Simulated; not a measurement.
# C₄H₁₃N₂OY: a spread of methods and bases

How do the results and run time of C₄H₁₃N₂OY respond when the settings are drawn wide?

Computed with an electronic-structure code, Gaussian basis. Level: the settings change from run to run.

## Step 1: The molecule

An earlier PBE0-D4 in a triple-zeta def2 set relaxation fixed the geometry. Y takes a core potential in def2 sets; no spin-orbit term is included.

21 atoms, charge 0, spin multiplicity 1.

Atoms are counted from 1 here; the program's logs count them from 0.

Bond lengths: C1–N2 1.439 Å, C1–H9 1.103 Å, C1–H10 1.096 Å, C1–H11 1.103 Å, N2–C3 1.442 Å, N2–Y4 2.157 Å, C3–H12 1.103 Å, C3–H13 1.103 Å, C3–H14 1.096 Å, Y4–O5 2.031 Å, Y4–N6 2.158 Å, O5–H15 0.952 Å, N6–C7 1.439 Å, N6–C8 1.442 Å, C7–H16 1.103 Å, C7–H17 1.096 Å, C7–H18 1.103 Å, C8–H19 1.103 Å and more. Angles: N2–C1–H9 112.3°, N2–C1–H10 111.3°, N2–C1–H11 112.4°, H9–C1–H10 107.0°, H9–C1–H11 106.5°, H10–C1–H11 107.0°, C1–N2–C3 110.8°, C1–N2–Y4 127.7°, C3–N2–Y4 121.5°, N2–C3–H12 112.3°, N2–C3–H13 112.3°, N2–C3–H14 111.0°, H12–C3–H13 106.5°, H12–C3–H14 107.1°, H13–C3–H14 107.1°, N2–Y4–O5 119.4°, N2–Y4–N6 120.9°, O5–Y4–N6 119.7° and more.

## Step 2: r2SCANh/def2-TZVPP

Options: unrestricted orbitals, D4 dispersion.

in.yaml reads:

```yaml
crystal:
  periodic: [false, false, false]
  atoms:
    - {symbol: C, position_ang: [0.870450, -1.594414, -1.800119]}
    - {symbol: N, position_ang: [0.604583, -0.180707, -1.770914]}
    - {symbol: C, position_ang: [0.912844, 0.424902, -3.042697]}
    - {symbol: Y, position_ang: [-0.148950, 0.987018, -0.120746]}
    - {symbol: O, position_ang: [-0.434559, 2.983719, -0.361630]}
    - {symbol: N, position_ang: [-0.590541, 0.065464, 1.779987]}
    - {symbol: C, position_ang: [-0.456813, -1.318102, 2.151160]}
    - {symbol: C, position_ang: [-1.086630, 0.846440, 2.886067]}
    - {symbol: H, position_ang: [0.272810, -2.117792, -2.565159]}
    - {symbol: H, position_ang: [0.638417, -2.062746, -0.836724]}
    - {symbol: H, position_ang: [1.927679, -1.817890, -2.020859]}
    - {symbol: H, position_ang: [1.972071, 0.296826, -3.321871]}
    - {symbol: H, position_ang: [0.317091, -0.003300, -3.866103]}
    - {symbol: H, position_ang: [0.711491, 1.502519, -3.024798]}
    - {symbol: H, position_ang: [-0.571257, 3.920594, -0.456871]}
    - {symbol: H, position_ang: [0.243017, -1.460973, 2.991551]}
    - {symbol: H, position_ang: [-0.081336, -1.919629, 1.315572]}
    - {symbol: H, position_ang: [-1.416557, -1.763013, 2.463201]}
    - {symbol: H, position_ang: [-0.417256, 0.805644, 3.761626]}
    - {symbol: H, position_ang: [-2.076281, 0.503220, 3.231142]}
    - {symbol: H, position_ang: [-1.190252, 1.902209, 2.608183]}
basis:
  gaussian: {orbitals: def2-TZVPP}
magnetization: {spin_polarized: true, initial_magnetization: 0}
hamiltonian: {xc: {name: r2SCANh}, dispersion: d4}
output: {forces: true}
```

Started as:

```console
$ dft run in.yaml --threads 4 --pin off --events-out ev --progress --plain --max-ram 66560MiB --backend cuda --devices 0, --max-vram 37GiB
```

What it wrote, shortened:

```text
Functional definition: r2SCANh
  name "r2SCANh"
  cite "Bursch, Neugebauer, Ehlert & Grimme, J. Chem. Phys. 156, 134105 (2022) doi:10.1063/5.0086040"
  cite "Furness, Kaplan, Ning, Perdew & Sun, J. Phys. Chem. Lett. 11, 8208 (2020) doi:10.1021/acs.jpclett.0c02405"
  cite "Furness, Kaplan, Ning, Perdew & Sun, J. Phys. Chem. Lett. 11, 9248 (2020) doi:10.1021/acs.jpclett.0c03077"
  parent r2scan
[...]
2297 factors; their error is unknown
[...]
mean field -10430.99058689 eV, -383.3318336887 hartree, gradient 2.0e-5 eV, S^2 0.000000; 0 other end points of the search recorded, 0 dependent functions left out
[...]
reference -10430.99061604 eV, -383.3318347601 hartree; 35, 35 occupied and 420, 420 virtual orbitals, 2297 factors
Total energy: -10431.12273630 eV, -383.3366900902 hartree
Atom 0 at     0.870450    -1.594414    -1.800119 Å, force     0.034563    -0.168755    -0.010353 eV/Å
Atom 1 at     0.604583    -0.180707    -1.770914 Å, force    -0.028080     0.035901     0.062869 eV/Å
Atom 2 at     0.912844     0.424902    -3.042697 Å, force     0.037247     0.067812    -0.149998 eV/Å
Atom 3 at    -0.148950     0.987018    -0.120746 Å, force    -0.002264     0.010166     0.000092 eV/Å
Atom 4 at    -0.434559     2.983719    -0.361630 Å, force    -0.018168     0.132853    -0.012892 eV/Å
Atom 5 at    -0.590541     0.065464     1.779987 Å, force     0.018751     0.023946    -0.074463 eV/Å
Atom 6 at    -0.456813    -1.318102     2.151160 Å, force     0.013384    -0.164015     0.052083 eV/Å
Atom 7 at    -1.086630     0.846440     2.886067 Å, force    -0.058430     0.090171     0.133486 eV/Å
Atom 8 at     0.272810    -2.117792    -2.565159 Å, force     0.035056     0.030878     0.040762 eV/Å
Atom 9 at     0.638417    -2.062746    -0.836724 Å, force     0.015392     0.039141    -0.067414 eV/Å
Atom 10 at     1.927679    -1.817890    -2.020859 Å, force    -0.060098     0.013604     0.009870 eV/Å
Atom 11 at     1.972071     0.296826    -3.321871 Å, force    -0.061672     0.004091     0.016137 eV/Å
Atom 12 at     0.317091    -0.003300    -3.866103 Å, force     0.035378     0.021111     0.048254 eV/Å
Atom 13 at     0.711491     1.502519    -3.024798 Å, force     0.010467    -0.069106     0.006674 eV/Å
Atom 14 at    -0.571257     3.920594    -0.456871 Å, force     0.013910    -0.097984     0.008952 eV/Å
Atom 15 at     0.243017    -1.460973     2.991551 Å, force    -0.041814     0.009300    -0.045520 eV/Å
Atom 16 at    -0.081336    -1.919629     1.315572 Å, force    -0.026728     0.049068     0.057628 eV/Å
Atom 17 at    -1.416557    -1.763013     2.463201 Å, force     0.054120     0.026713    -0.015418 eV/Å
Atom 18 at    -0.417256     0.805644     3.761626 Å, force    -0.038765    -0.001185    -0.050558 eV/Å
Atom 19 at    -2.076281     0.503220     3.231142 Å, force     0.057902     0.015941    -0.019550 eV/Å
Atom 20 at    -1.190252     1.902209     2.608183 Å, force     0.009848    -0.069652     0.009360 eV/Å
Dipole moment:    -0.016855     0.080338    -0.003883 e Å
```

Wall time 10 s (1 × H100 (card shared with other runs) with 4 threads of AMD EPYC 7R13, shared host).

Largest force 0.173 eV/Å, dipole 0.39 D, ⟨S²⟩ 0.000.

## Step 3: B2PLYP/def2-SVP

This run has charge -1, multiplicity 2.

Edit in.yaml of step 2 so:

```diff
@@ -25,5 +25,5 @@
 basis:
-  gaussian: {orbitals: def2-TZVPP}
-magnetization: {spin_polarized: true, initial_magnetization: 0}
-hamiltonian: {xc: {name: r2SCANh}, dispersion: d4}
-output: {forces: true}
+  gaussian: {orbitals: def2-SVP}
+total_charge: -1
+magnetization: {spin_polarized: true, initial_magnetization: 1}
+hamiltonian: {xc: {name: B2PLYP}}
```

Started as:

```console
$ dft run in.yaml --threads 4 --pin off --events-out ev --progress --plain --max-ram 66560MiB --backend cpu
```

What it wrote, shortened:

```text
Functional definition: B2PLYP
  name "B2PLYP"
  cite "Grimme, J. Chem. Phys. 124, 034108 (2006) doi:10.1063/1.2148954"
  cite "Becke, Phys. Rev. A 38, 3098 (1988) doi:10.1103/PhysRevA.38.3098"
  cite "Lee, Yang & Parr, Phys. Rev. B 37, 785 (1988) doi:10.1103/PhysRevB.37.785"
[...]
1991 factors; integrals over basis functions are off by at most 1.5e-3 eV
[...]
mean field -10400.77402385 eV, -382.2213954787 hartree, gradient 4.7e-6 eV, S^2 0.752725; 2 other end points of the search recorded, 0 dependent functions left out
7 core orbitals not correlated: weight in the atoms' cores, before any rotation towards them, 1.000 or more for the frozen orbitals, at most 0.000 for the correlated occupied ones
reference -10400.77428484 eV, -382.2214050698 hartree; 29, 28 occupied and 158, 159 virtual orbitals, 1991 factors
second order -43.96204958 eV of doubles, -0.00000000 eV of singles
Total energy: -10412.64403823 eV, -382.6576104612 hartree
```

Run time: 10 s. Hardware: 4 threads of AMD EPYC 7R13, shared host.

⟨S²⟩ 0.753.

## Step 4: LC-wPBE/ANO-RCC-VTZP

Options: charge +1, multiplicity 2, a grid of angular degree 11.

Edit in.yaml of step 3 so:

```diff
@@ -25,5 +25,6 @@
 basis:
-  gaussian: {orbitals: def2-SVP}
-total_charge: -1
+  gaussian: {orbitals: ANO-RCC-VTZP, final_grid: {core_spheres: 5, valence_spheres: 4, degree: 11}}
+total_charge: 1
 magnetization: {spin_polarized: true, initial_magnetization: 1}
-hamiltonian: {xc: {name: B2PLYP}}
+hamiltonian: {xc: {name: LC-wPBE}}
+output: {forces: true}
```

Started as:

```console
$ dft run in.yaml --threads 4 --pin off --events-out ev --progress --plain --max-ram 66560MiB --backend cuda --devices 0, --max-vram 37GiB
```

What it wrote, shortened:

```text
Functional definition: LC-wPBE
  name "LC-wPBE"
  cite "Vydrov & Scuseria, J. Chem. Phys. 125, 234109 (2006) doi:10.1063/1.2409292"
  cite "Heyd & Scuseria, J. Chem. Phys. 120, 7274 (2004) doi:10.1063/1.1668634"
  cite "Ernzerhof & Perdew, J. Chem. Phys. 109, 3313 (1998) doi:10.1063/1.476928"
  cite "Perdew, Burke & Ernzerhof, Phys. Rev. Lett. 77, 3865 (1996) doi:10.1103/PhysRevLett.77.3865"
  parent pbe
[...]
2878 factors; their error is unknown
1116 factors; integrals over basis functions are off by at most 1.8e-5 eV
[...]
mean field -101486.20091628 eV, -3729.5490938557 hartree, gradient 1.9e-5 eV, S^2 0.755679; 2 other end points of the search recorded, 0 dependent functions left out
[...]
reference -101486.20091629 eV, -3729.5490938561 hartree; 49, 48 occupied and 411, 412 virtual orbitals, 2878 factors
Total energy: -101486.20091629 eV, -3729.5490938561 hartree
Relativity: scalar
[...]
Atom 11 at     1.972071     0.296826    -3.321871 Å, force    -0.205710     0.006129     0.137287 eV/Å
Atom 12 at     0.317091    -0.003300    -3.866103 Å, force     0.073559     0.053315     0.233494 eV/Å
Atom 13 at     0.711491     1.502519    -3.024798 Å, force     0.036214    -0.067769    -0.074314 eV/Å
Atom 14 at    -0.571257     3.920594    -0.456871 Å, force     0.009409     0.066248    -0.067704 eV/Å
Atom 15 at     0.243017    -1.460973     2.991551 Å, force    -0.248463     0.323668    -0.108985 eV/Å
Atom 16 at    -0.081336    -1.919629     1.315572 Å, force    -0.070012     0.212207     0.100539 eV/Å
Atom 17 at    -1.416557    -1.763013     2.463201 Å, force     0.146997     0.395675     0.017542 eV/Å
Atom 18 at    -0.417256     0.805644     3.761626 Å, force    -0.061480    -0.233922    -0.322142 eV/Å
Atom 19 at    -2.076281     0.503220     3.231142 Å, force     0.304435    -0.170128    -0.207763 eV/Å
Atom 20 at    -1.190252     1.902209     2.608183 Å, force     0.015807    -0.138976     0.028448 eV/Å
Dipole moment:    -0.412717    -0.374944     1.483714 e Å
```

Wall time 25 s (1 × H100 (card shared with other runs) with 4 threads of AMD EPYC 7R13, shared host); peak host memory 2 GiB.

Largest force 4.543 eV/Å, ⟨S²⟩ 0.756.

## Step 5: PBE/ANO-RCC-VTZP

Edit in.yaml of step 4 so:

```diff
@@ -25,6 +25,4 @@
 basis:
-  gaussian: {orbitals: ANO-RCC-VTZP, final_grid: {core_spheres: 5, valence_spheres: 4, degree: 11}}
-total_charge: 1
-magnetization: {spin_polarized: true, initial_magnetization: 1}
-hamiltonian: {xc: {name: LC-wPBE}}
+  gaussian: {orbitals: ANO-RCC-VTZP}
+hamiltonian: {xc: {name: PBE}}
 output: {forces: true}
```

The command is unchanged.

What it wrote, shortened:

```text
Functional definition: PBE
  name "PBE"
  cite "Perdew, Burke & Ernzerhof, Phys. Rev. Lett. 77, 3865 (1996) doi:10.1103/PhysRevLett.77.3865"
  parent pbe
[...]
2878 factors; their error is unknown
[...]
mean field -101486.81521876 eV, -3729.5716690552 hartree, gradient 3.4e-5 eV, S^2 0.000000; 0 other end points of the search recorded, 0 dependent functions left out
[...]
reference -101486.81533524 eV, -3729.5716733358 hartree; 49, 49 occupied and 411, 411 virtual orbitals, 2878 factors
Total energy: -101486.81533524 eV, -3729.5716733358 hartree
Relativity: scalar
Atom 0 at     0.870450    -1.594414    -1.800119 Å, force     0.011459    -0.139988     0.044074 eV/Å
Atom 1 at     0.604583    -0.180707    -1.770914 Å, force    -0.099907     0.146370     0.220818 eV/Å
Atom 2 at     0.912844     0.424902    -3.042697 Å, force     0.017144     0.108836    -0.111877 eV/Å
[...]
Atom 11 at     1.972071     0.296826    -3.321871 Å, force     0.218565    -0.026479    -0.071817 eV/Å
Atom 12 at     0.317091    -0.003300    -3.866103 Å, force    -0.115136    -0.087573    -0.181391 eV/Å
Atom 13 at     0.711491     1.502519    -3.024798 Å, force    -0.033775     0.201440    -0.008098 eV/Å
Atom 14 at    -0.571257     3.920594    -0.456871 Å, force    -0.074533     0.506818    -0.051797 eV/Å
Atom 15 at     0.243017    -1.460973     2.991551 Å, force     0.140935    -0.042359     0.180182 eV/Å
Atom 16 at    -0.081336    -1.919629     1.315572 Å, force     0.072558    -0.124997    -0.154825 eV/Å
Atom 17 at    -1.416557    -1.763013     2.463201 Å, force    -0.195398    -0.103635     0.072656 eV/Å
Atom 18 at    -0.417256     0.805644     3.761626 Å, force     0.129960    -0.006909     0.191806 eV/Å
Atom 19 at    -2.076281     0.503220     3.231142 Å, force    -0.205237    -0.068519     0.084752 eV/Å
Atom 20 at    -1.190252     1.902209     2.608183 Å, force    -0.022783     0.197598    -0.041051 eV/Å
Dipole moment:    -0.013607     0.059425    -0.001600 e Å
```

Wall time 12 s (1 × H100 (card shared with other runs) with 4 threads of AMD EPYC 7R13, shared host); peak host memory 1.4 GiB.

Largest force 0.515 eV/Å, dipole 0.29 D.

## Step 6: wB97/def2-TZVPD

Options: charge -1, multiplicity 2.

Edit in.yaml of step 5 so:

```diff
@@ -25,4 +25,6 @@
 basis:
-  gaussian: {orbitals: ANO-RCC-VTZP}
-hamiltonian: {xc: {name: PBE}}
+  gaussian: {orbitals: def2-TZVPD}
+total_charge: -1
+magnetization: {spin_polarized: true, initial_magnetization: 1}
+hamiltonian: {xc: {name: wB97}}
 output: {forces: true}
```

The command is unchanged.

What it wrote, shortened:

```text
Functional definition: wB97
  name "wB97"
  cite "Chai & Head-Gordon, J. Chem. Phys. 128, 084106 (2008) doi:10.1063/1.2834918"
  cite "Becke, J. Chem. Phys. 107, 8554 (1997) doi:10.1063/1.475007"
[...]
  # The coefficients of nought are those of the uniform gas.
[...]
      + integral(e_c_pw_opposite_spin*poly(b97_u_opposite, 1, cos1, cos2, cos3, cos4))
2237 factors; their error is unknown
1122 factors; integrals over basis functions are off by at most 3.2e-5 eV
[...]
mean field -10434.45709402 eV, -383.4592254760 hartree, gradient 5.8e-6 eV, S^2 0.752826; 4 other end points of the search recorded, 0 dependent functions left out
[...]
reference -10434.45709355 eV, -383.4592254588 hartree; 36, 35 occupied and 383, 384 virtual orbitals, 2237 factors
Total energy: -10434.45709355 eV, -383.4592254588 hartree
[...]
Atom 11 at     1.972071     0.296826    -3.321871 Å, force     0.146805    -0.006119    -0.056076 eV/Å
Atom 12 at     0.317091    -0.003300    -3.866103 Å, force    -0.076752    -0.046906    -0.128257 eV/Å
Atom 13 at     0.711491     1.502519    -3.024798 Å, force    -0.015675     0.040767     0.024618 eV/Å
Atom 14 at    -0.571257     3.920594    -0.456871 Å, force    -0.005519     0.031166    -0.006355 eV/Å
Atom 15 at     0.243017    -1.460973     2.991551 Å, force     0.097639    -0.047868     0.117996 eV/Å
Atom 16 at    -0.081336    -1.919629     1.315572 Å, force     0.024442    -0.018418    -0.066400 eV/Å
Atom 17 at    -1.416557    -1.763013     2.463201 Å, force    -0.124696    -0.088150     0.045475 eV/Å
Atom 18 at    -0.417256     0.805644     3.761626 Å, force     0.083504     0.007508     0.132666 eV/Å
Atom 19 at    -2.076281     0.503220     3.231142 Å, force    -0.140496    -0.033687     0.060040 eV/Å
Atom 20 at    -1.190252     1.902209     2.608183 Å, force     0.004549     0.033756    -0.034286 eV/Å
Dipole moment:     0.061067    -0.275964     0.044689 e Å
```

Wall time 25 s (1 × H100 (card shared with other runs) with 4 threads of AMD EPYC 7R13, shared host).

Largest force 1.088 eV/Å, ⟨S²⟩ 0.753.

[end of part 1 of 2]
